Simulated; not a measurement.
# Monolayer ZnIn2S4: what a tunnelling microscope would see, part 2 of 3

Aim: relax monolayer ZnIn2S4, then simulate its STM images at several biases.

DFT PBE+D3(BJ), scalar-relativistic, plane waves, PAW. The steps go on from the part before.

## 4. Relaxing the atoms

Input file input.yaml:

```yaml
crystal:
  lattice:
    - [3.8825591525, 2.9e-09, 0.0]
    - [-1.9412795788, 3.3623948563, 0.0]
    - [0.0, 0.0, 27.4563304354]
  atoms:
    - { symbol: S, position: [0.0, 0.0, 0.3277932578] }
    - { symbol: In, position: [0.6666666667, 0.3333333333, 0.3698721184] }
    - { symbol: S, position: [0.6666666667, 0.3333333333, 0.4575762016] }
    - { symbol: In, position: [0.3333333333, 0.6666666667, 0.5158119763] }
    - { symbol: S, position: [0.0, 0.0, 0.5601973345] }
    - { symbol: Zn, position: [0.0, 0.0, 0.6607476785] }
    - { symbol: S, position: [0.3333333333, 0.6666666667, 0.6722067422] }
basis:
  ecutwfc: 420.0
  fft_grid_basis: typed
kpoints:
  mp_grid: { grid: [9, 9, 1] }
hamiltonian:
  xc: pbe
  dispersion: d3bj
  pseudopotentials: { kind: paw }
scf:
  occupations: { method: gaussian, width: 0.05 }
output:
  forces: true
  eigenvalues: true
efield:
  axis: 3
  dipole_correction: true
  ramp_width: 0.04
relax:
  adjacent_minimum: "off"
  f_tol: 0.04
  max_steps: 40
```

Launch:

```sh
$ dft run input.yaml --threads 1 --pin off --max-ram 2211MiB --backend cpu --events-out ev --progress --plain --runs-dir out
```

The program printed:

```text
Warning: RAYON_NUM_THREADS=1 ignored (pool sized by the plan → 1); use --threads N
Engine: dft, aarch64-unknown-linux-gnu
Pseudopotentials: kind: paw
Pseudopotential: S, paw, valence charge 6, recommended cutoff 420 eV (normal), S.paw
Pseudopotential: In, paw, valence charge 13, recommended cutoff 420 eV (normal), In.paw
Pseudopotential: Zn, paw, valence charge 12, recommended cutoff 420 eV (normal), Zn.paw
Functional definition: PBE
  parameter kappa = 0.804
  parameter beta = 0.06672455060314922
  exchange = pbe_x(kappa = kappa, mu = beta*pi^2/3)
  correlation = pbe_c(beta = beta)
Crystal: 7 atoms, lattice volume = 358.434 Å³
Basis set: ecut = 420 eV, 7087 PW (Γ), exchange–correlation on 54×54×384 points (8 copies of the dense FFT grid, shifted against one another)
Bands: 38, of which v1, the nominal top of the filled ones, is band 31 counted from 1 (30 counted from 0)
Symmetry: 6 space group operations
Space group: P3m1 (ITA 156), of the structure as read, at distance tolerance 7.1e-5 Å
k-points: 12 of 81 (time reversal used)
Non-local potential: S, projectors of the file, l = 0: 2, l = 1: 2, l = 2: 2
Non-local potential: In, projectors of the file, l = 0: 2, l = 1: 2, l = 2: 2, l = 3: 2
Non-local potential: Zn, projectors of the file, l = 0: 2, l = 1: 2, l = 2: 3, l = 3: 1
PAW form: soft (Blöchl's): semilocal exchange-correlation on the pseudo side does not see the compensation charge
PAW one-centre angular grid: S, 110 points (default); XC on 64 Gauss nodes
PAW one-centre angular grid: In, 590 points (default); XC on 64 Gauss nodes
PAW one-centre angular grid: Zn, 590 points (default); XC on 64 Gauss nodes
Initial density: superposition of atomic densities (neutral atoms: chi_scale 0, normalization atom), corrected by the library's trained network
Initial wavefunctions: pseudopotential atomic-orbital guess
Functional: x = pbe(κ = 0.804, μ = 0.2195149727645171), c = pbe(β = 0.06672455060314922)
SCF iter   1: F=—  HF=-18128.647370 eV  |F-HF|=—  |Δ(HF+E_count)|=         —  Δρ=1.96e-3  dr2=3.92e-1  ethr=1.77e-3  p=-0.096 e·Å  D=-4.83e-2 V/Å  ΔV_dip=1.33 eV  dr2_dipole=1.89e-1  V_vac-E_F(+/−)=6.05/4.72 eV  ⟨swp⟩=10.8  Hψ=2497  notcnv=0  defer=3
efield: sawtooth ramp at fractional position 0.9800 (placed from the atoms, in the widest stretch of the axis that holds none; the zero of the levels goes with the place), width 0.0400; the density the first Hamiltonian is built on has a dipole p = -0.096 e·Å; the dipole correction subtracts the counter field D = -4.83e-2 V/Å, which shifts the + side's vacuum level by +1.33 eV against the − side's; the planar-averaged density in the ramp window peaks in size at 8.2e-6 e/Å³
preconditioner: auto → Resta (q_TF=auto, 2.037 Å⁻¹)  ε∞=2.6  [insulator: Δε(μ)=0.669 eV  Ē_g=12.256 eV  σ=0.050 eV  W_gap=1.00  n_scr=58 (ndim 8)  ℏωp=15.4 eV  f_vac=0.536  D(μ)=0.00/eV (n_scr^D=0)  ε∞_Penn≈2.6  vacuum switching on, ρ_ref=1.1e-2 e/Å³]
SCF iter   2: F=—  HF=-18128.837353 eV  |F-HF|=—  |Δ(HF+E_count)|=   1.90e-1  Δρ=1.18e-2  dr2=1.30e1  ethr=6.32e-4  p=-0.270 e·Å  D=-1.37e-1 V/Å  ΔV_dip=3.75 eV  dr2_dipole=7.14e0  V_vac-E_F(+/−)=6.81/3.07 eV  ⟨swp⟩=3.2  Hψ=701  notcnv=0  defer=32  recentre
preconditioner: auto → LDOS  [metal: Δε(μ)=0.004 eV  Ē_g=11.847 eV  σ=0.050 eV  W_gap=0.05  n_scr=58 (ndim 8)  ℏωp=15.4 eV  f_vac=0.536  D(μ)=10.54/eV (n_scr^D=86)  β→1.0]
SCF iter   3: F=—  HF=-18128.628057 eV  |F-HF|=—  |Δ(HF+E_count)|=   2.09e-1  Δρ=1.61e-3  dr2=2.65e-1  ethr=6.32e-4  p=-0.112 e·Å  D=-5.66e-2 V/Å  ΔV_dip=1.55 eV  dr2_dipole=1.29e-1  V_vac-E_F(+/−)=6.16/4.61 eV  ⟨swp⟩=3.0  Hψ=690  notcnv=0  defer=13
SCF iter   4: F=—  HF=-18128.610735 eV  |F-HF|=—  |Δ(HF+E_count)|=   1.73e-2  Δρ=1.32e-3  dr2=1.93e-1  ethr=4.27e-4  p=-0.126 e·Å  D=-6.38e-2 V/Å  ΔV_dip=1.75 eV  dr2_dipole=9.94e-2  V_vac-E_F(+/−)=6.27/4.52 eV  ⟨swp⟩=1.1  Hψ=553  notcnv=0  defer=20
SCF iter   5: F=—  HF=-18128.588888 eV  |F-HF|=—  |Δ(HF+E_count)|=   2.18e-2  Δρ=6.56e-4  dr2=2.03e-2  ethr=3.12e-4  p=-0.160 e·Å  D=-8.09e-2 V/Å  ΔV_dip=2.22 eV  dr2_dipole=6.96e-3  V_vac-E_F(+/−)=6.45/4.22 eV  ⟨swp⟩=2.9  Hψ=531  notcnv=0  defer=19
SCF iter   6: F=—  HF=-18128.589569 eV  |F-HF|=—  |Δ(HF+E_count)|=   6.81e-4  Δρ=7.53e-4  dr2=4.14e-2  ethr=3.27e-5  p=-0.192 e·Å  D=-9.68e-2 V/Å  ΔV_dip=2.66 eV  dr2_dipole=2.30e-2  V_vac-E_F(+/−)=6.52/3.86 eV  ⟨swp⟩=2.6  Hψ=665  notcnv=0  defer=28
SCF iter   7: F=—  HF=-18128.587034 eV  |F-HF|=—  |Δ(HF+E_count)|=   2.54e-3  Δρ=2.37e-4  dr2=2.27e-3  ethr=3.27e-5  p=-0.167 e·Å  D=-8.45e-2 V/Å  ΔV_dip=2.32 eV  dr2_dipole=1.11e-3  V_vac-E_F(+/−)=6.47/4.15 eV  ⟨swp⟩=2.0  Hψ=536  notcnv=0  defer=28
SCF iter   8: F=—  HF=-18128.586767 eV  |F-HF|=—  |Δ(HF+E_count)|=   2.67e-4  Δρ=8.69e-5  dr2=3.25e-4  ethr=3.66e-6  p=-0.171 e·Å  D=-8.65e-2 V/Å  ΔV_dip=2.37 eV  dr2_dipole=1.58e-4  V_vac-E_F(+/−)=6.48/4.10 eV  ⟨swp⟩=1.1  Hψ=544  notcnv=0  defer=27
SCF iter   9: F=—  HF=-18128.586761 eV  |F-HF|=—  |Δ(HF+E_count)|=   6.31e-6  Δρ=4.71e-5  dr2=1.91e-4  ethr=5.24e-7  p=-0.171 e·Å  D=-8.66e-2 V/Å  ΔV_dip=2.38 eV  dr2_dipole=1.06e-4  V_vac-E_F(+/−)=6.48/4.10 eV  ⟨swp⟩=1.1  Hψ=428  notcnv=0  defer=27
SCF iter  10: F=-18128.586700 eV  HF=-18128.586736 eV  |F-HF|=3.56e-5  |Δ(HF+E_count)|=   2.46e-5  Δρ=2.59e-5  dr2=2.52e-5  ethr=6.45e-8  p=-0.173 e·Å  D=-8.72e-2 V/Å  ΔV_dip=2.39 eV  dr2_dipole=1.27e-5  V_vac-E_F(+/−)=6.48/4.08 eV  ⟨swp⟩=13.4  Hψ=2335  notcnv=0
SCF 1 converged in 10 iterations: F = -18128.586700 eV  dr2 = 2.52e-5
relax step   1: F+E_penalty+E_count = -18128.58670043 eV  Δ(F+E_penalty+E_count) = +0.000e0 eV  max|allowed force component| = 1.312e-2 eV/Å  Δτ_max = 0.0000 Å  (10 SCF iters, dr2 threshold 4.00e-5 eV, accepted)
Initial density: handed on by an earlier stage of this run
Initial wavefunctions: those handed on with the density
iter 1 solved again at ethr=4.06e-8 eV; its pass at ethr=3.10e-3 eV (dr2=2.52e-5 eV) is discarded
SCF iter   1: F=—  HF=-18128.586777 eV  |F-HF|=—  |Δ(HF+E_count)|=         —  Δρ=2.57e-5  dr2=2.52e-5  ethr=4.06e-8  p=-0.173 e·Å  D=-8.72e-2 V/Å  ΔV_dip=2.39 eV  dr2_dipole=1.27e-5  V_vac-E_F(+/−)=6.48/4.08 eV  ⟨swp⟩=1.0  Hψ=1200  notcnv=0
efield: sawtooth ramp at fractional position 0.9800 (handed on by an earlier solve), width 0.0400; the density the first Hamiltonian is built on has a dipole p = -0.173 e·Å; the dipole correction subtracts the counter field D = -8.72e-2 V/Å, which shifts the + side's vacuum level by +2.39 eV against the − side's; the planar-averaged density in the ramp window peaks in size at 3.5e-6 e/Å³
preconditioner: auto → LDOS  [metal: Δε(μ)=0.000 eV  Ē_g=12.106 eV  σ=0.050 eV  W_gap=0.00  n_scr=58 (ndim 8)  ℏωp=15.4 eV  f_vac=0.535  D(μ)=0.56/eV (n_scr^D=4)  β→1.0]
SCF iter   2: F=—  HF=-18128.586734 eV  |F-HF|=—  |Δ(HF+E_count)|=   4.34e-5  Δρ=1.56e-5  dr2=5.05e-6  ethr=4.06e-8  p=-0.173 e·Å  D=-8.75e-2 V/Å  ΔV_dip=2.40 eV  dr2_dipole=4.25e-8  V_vac-E_F(+/−)=6.48/4.07 eV  ⟨swp⟩=1.7  Hψ=456  notcnv=0
SCF iter   3: F=—  HF=-18128.586735 eV  |F-HF|=—  |Δ(HF+E_count)|=   1.02e-6  Δρ=1.99e-5  dr2=1.08e-5  ethr=8.14e-9  p=-0.173 e·Å  D=-8.75e-2 V/Å  ΔV_dip=2.40 eV  dr2_dipole=1.65e-6  V_vac-E_F(+/−)=6.48/4.07 eV  ⟨swp⟩=2.0  Hψ=660  notcnv=0  recentre
SCF iter   4: F=—  HF=-18128.586733 eV  |F-HF|=—  |Δ(HF+E_count)|=   1.81e-6  Δρ=3.05e-6  dr2=1.21e-7  ethr=8.14e-9  p=-0.173 e·Å  D=-8.75e-2 V/Å  ΔV_dip=2.40 eV  dr2_dipole=1.39e-8  V_vac-E_F(+/−)=6.48/4.07 eV  ⟨swp⟩=2.0  Hψ=619  notcnv=0
SCF iter   5: F=-18128.586733 eV  HF=-18128.586733 eV  |F-HF|=3.04e-8  |Δ(HF+E_count)|=   3.42e-8  Δρ=1.12e-6  dr2=1.44e-8  ethr=1.61e-10  p=-0.173 e·Å  D=-8.76e-2 V/Å  ΔV_dip=2.40 eV  dr2_dipole=1.39e-9  V_vac-E_F(+/−)=6.48/4.07 eV  ⟨swp⟩=8.8  Hψ=1871  notcnv=0
SCF 2 converged in 5 iterations: F = -18128.586733 eV  dr2 = 1.44e-8
relax step   2: F+E_penalty+E_count = -18128.58673336 eV  Δ(F+E_penalty+E_count) = -3.293e-5 eV  max|allowed force component| = 1.052e-2 eV/Å  Δτ_max = 0.0000 Å  (5 SCF iters, accepted)
SCF converged after 5 iterations
Free energy (F): -18128.586733 eV
Harris-Foulkes:  -18128.586733 eV  (|F-HF|=3.04e-8)
Internal energy: -18128.586037 eV  (E = F + TS)
E sigma→0 (E₀):  -18128.586385 eV
Entropy (-TS):   -0.000697 eV (-0.100 meV/atom)
Fermi energy:    0.240536 eV
Dipole field:    D = -0.087516 V/Å  (p = -0.173354 e·Å, saw-weighted, corrected)
Work function:   Φ+ = 6.4747 eV   Φ− = 4.0719 eV
Levels:          The Fermi level and band energies are counted from a zero that moves with the ramp; work functions are not
--- Per-component energies (eV) ---
  E_band       = -540.299637
  E_kinetic    = 1043.707469
  E_local      = -45391.809249  (includes V_loc(G=0)·N_el)
  E_nonlocal   = 1465.539139
  E_hartree    = 21984.230771
  E_xc         = -953.760502
  E_vxc        = -597.239003  (∫ρ·V_xc dr)
  E_paw        = -12543.602230  (= ΣΔE_a)
  E_vpaw       = -1030.297709  (= ΣTr[D̂ρ^β])
  E_aug_tail   = -0.000300  (compensation charges beyond the density's cutoff)
  E_efield     = 0.007586  (sawtooth field / dipole correction)
  E_vefield    = 1.335558  (∫n·V_field dr)
  E_ewald      = 16268.842873
  E_disp       = -1.741593  (pairwise vdW)
  E_smearing   = -0.000697  (= −TS)
  E_closure    = -0.000000  (closes the sum)
  Σ components = -18128.586733   (vs F -18128.586733, Δ=0.00e0)
--- Forces (eV/Å), atoms counted from 1 ---
  atom   1  S     -0.00000000    -0.00000000     0.00977900
  atom   2  In     0.00000000     0.00000000    -0.01052013
  atom   3  S      0.00000000    -0.00000000     0.00773988
  atom   4  In    -0.00000000    -0.00000000    -0.00608603
  atom   5  S      0.00000000     0.00000000     0.00066510
  atom   6  Zn     0.00000000     0.00000000    -0.00682654
  atom   7  S      0.00000000    -0.00000000     0.00522773
  max |Σ_I F_I| component: 2.10e-5 eV/Å
--- Band table (eV; the first three rows and the last of 12) ---
  k-point 0: bands = ["-15.9361", "-15.7416", "-15.7416", "-15.5847", "-15.5847", "-14.8303", "-14.8303", "-14.8265", "-14.6830", "-14.6830", "-14.5621", "-13.7291", "-12.7327", "-11.7981", "-6.7745", "-5.9581", "-5.9581", "-5.4466", "-5.4011", "-5.4011", "-4.4350", "-2.8479", "-2.8479", "-2.7407", "-1.8565", "-1.8565", "-1.5605", "-1.5605", "-0.9931", "0.0282", "0.2405", "0.2405", "1.4978", "2.7098", "3.2986", "3.8725", "4.1339", "4.1339"]
  k-point 1: bands = ["-15.9430", "-15.7787", "-15.7309", "-15.5963", "-15.5843", "-14.9028", "-14.8208", "-14.7865", "-14.6926", "-14.6811", "-14.4116", "-13.6434", "-12.6204", "-11.7280", "-6.7236", "-5.9575", "-5.9257", "-5.4469", "-5.4149", "-5.4027", "-4.5181", "-3.4232", "-2.9856", "-2.7484", "-2.5116", "-2.1108", "-1.9472", "-1.4923", "-0.6947", "-0.4924", "0.0455", "0.4532", "1.8767", "3.1742", "3.4792", "3.8686", "4.1030", "4.2850"]
  k-point 2: bands = ["-15.9898", "-15.8237", "-15.7060", "-15.6139", "-15.5808", "-15.0284", "-14.8010", "-14.7447", "-14.7019", "-14.6717", "-14.0370", "-13.3981", "-12.3512", "-11.5426", "-6.6604", "-5.9374", "-5.8399", "-5.4891", "-5.4413", "-5.4061", "-4.9904", "-4.2459", "-3.5253", "-3.3039", "-2.7270", "-2.6121", "-2.5451", "-1.6094", "-1.4985", "-0.4354", "-0.3982", "0.9727", "1.8958", "2.7241", "3.8841", "4.4016", "4.5463", "4.6580"]
  k-point 11: bands = ["-16.1235", "-15.8194", "-15.6914", "-15.6012", "-15.5954", "-15.1334", "-14.9533", "-14.6877", "-14.6803", "-14.6668", "-12.9115", "-12.4640", "-11.9047", "-11.0548", "-7.1425", "-6.4589", "-5.7186", "-5.6074", "-5.5233", "-5.4493", "-5.2417", "-5.0315", "-4.8748", "-4.5009", "-3.8448", "-3.5916", "-3.2866", "-3.0080", "-2.4736", "-1.7075", "-0.0313", "1.5667", "1.7257", "3.1100", "3.8592", "5.1162", "5.3661", "5.9241"]
--- Relaxed structure (2 steps of the walk, 2 accepted, 0 SCFs on fresh bases) ---
  F+E_penalty+E_count = -18128.58673336 eV   max|allowed force component| = 1.052e-2 eV/Å
  atoms:
    - { symbol: S, position: [0.0, 0.0, 0.32779325780000007] }
    - { symbol: In, position: [0.6666666666666667, 0.33333333333333326, 0.36987211840000006] }
    - { symbol: S, position: [0.6666666666666667, 0.33333333333333326, 0.4575762016000001] }
    - { symbol: In, position: [0.33333333333333337, 0.6666666666666666, 0.5158119763000001] }
    - { symbol: S, position: [0.0, 0.0, 0.5601973345000001] }
    - { symbol: Zn, position: [0.0, 0.0, 0.6607476785000002] }
    - { symbol: S, position: [0.33333333333333337, 0.6666666666666666, 0.6722067422000001] }
```

It took 41 s on 1 thread of Arm Neoverse V1, shared host; peak memory 0.54 GiB.

The steps of the relaxation:

| step | energy from step 1 (eV/cell) | largest force component (eV/Å) |
| --- | --- | --- |
| 1 | 0.0000 | 0.0131 |
| 2 | 0.0000 | 0.0105 |

Step 1 is the start.

From the log: work function 6.47 eV (top face), 4.07 eV (bottom face); dipole along +c -0.173 e·Å per cell.

(Part 2 of 3 ends here.)
